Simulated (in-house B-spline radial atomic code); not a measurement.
**Sn: highest level by several methods**

Aim: see how far minus the highest orbital energy of Sn stands from its tabulated ionisation energy, method by method.

Program: in-house B-spline radial atomic code version 1. Level of theory: Dirac-Coulomb, several functionals; spherical all-electron atom at the radial basis limit. These are calculated values, not measurements, unless marked.

### 1 What is computed

| Quantity | Value |
| --- | --- |
| element | tin (Z = 50) |
| charge | 0 |
| electrons | 50 |
| configuration | [Kr] 4d10 5s2 5p2 |
| nucleus | Fermi, rms radius 4.652 fm |

Outer shells as boxes (Hund's rule):

[Kr] 4d10 5s2 5p2
```
[Kr] core
4d [↑↓][↑↓][↑↓][↑↓][↑↓]
5s [↑↓]
5p [↑ ][↑ ][  ]
```

The boxes only draw the filling; these runs are spin-restricted and spherical.

### 2 PBE

Settings, as recorded:

```ini
Z = 50
electrons = 50.0
configuration = [Kr] 4d10 5s2 5p2
hamiltonian = dirac
method = pbe,pbe
spin_polarised = False
nucleus = fermi
rms_radius = 4.6519
mass_number = 120
atomic_mass = 119.902202557
speed_of_light = 137.035999084
```

### 3 relativistic LDA

Changes to the settings of step 2:

```diff
@@ -4,3 +4,3 @@
 hamiltonian = dirac
-method = pbe,pbe
+method = lda_x_rel,vwn
 spin_polarised = False
```

Before running: The tabulated ionisation energy is 7.34392 ± 1.2e-05 eV (measured; NIST Atomic Spectra Database). What does each method give, and which comes nearest?

**Answer**, as computed:

| method | rung | total energy (hartree) | −ε highest (eV) | −ε less tabulated (eV) |
| --- | --- | --- | --- | --- |
| relativistic LDA | LDA | -6165.1058 | 3.725 (5p3/2) | -3.619 |
| PBE | GGA | -6178.8400 | 3.557 (5p3/2) | -3.787 |

What this shows: Against the tabulated ionisation energy, 7.34392 ± 1.2e-05 eV (measured; NIST Atomic Spectra Database), the best here is relativistic LDA (-3.619 eV) and the worst PBE (-3.787 eV, or 52 %). Open shells are averaged (over orientations, and over spins where the run is restricted), while tables refer to the lowest levels. The semilocal levels all lie too high, since self-interaction spoils the long-range potential; for them −ε is no ionisation energy.

Members of this set that are not shown: 1 used exact exchange with fractional occupations of an open shell, which is unsound here.

**Sources of the measured values.**

From NIST Atomic Spectra Database: ionisation energy of Sn 7.34392 eV.

Of two timed runs behind this, the shorter needed 0.85 s of wall time and the longer 0.93 s, on one thread (processor not recorded).
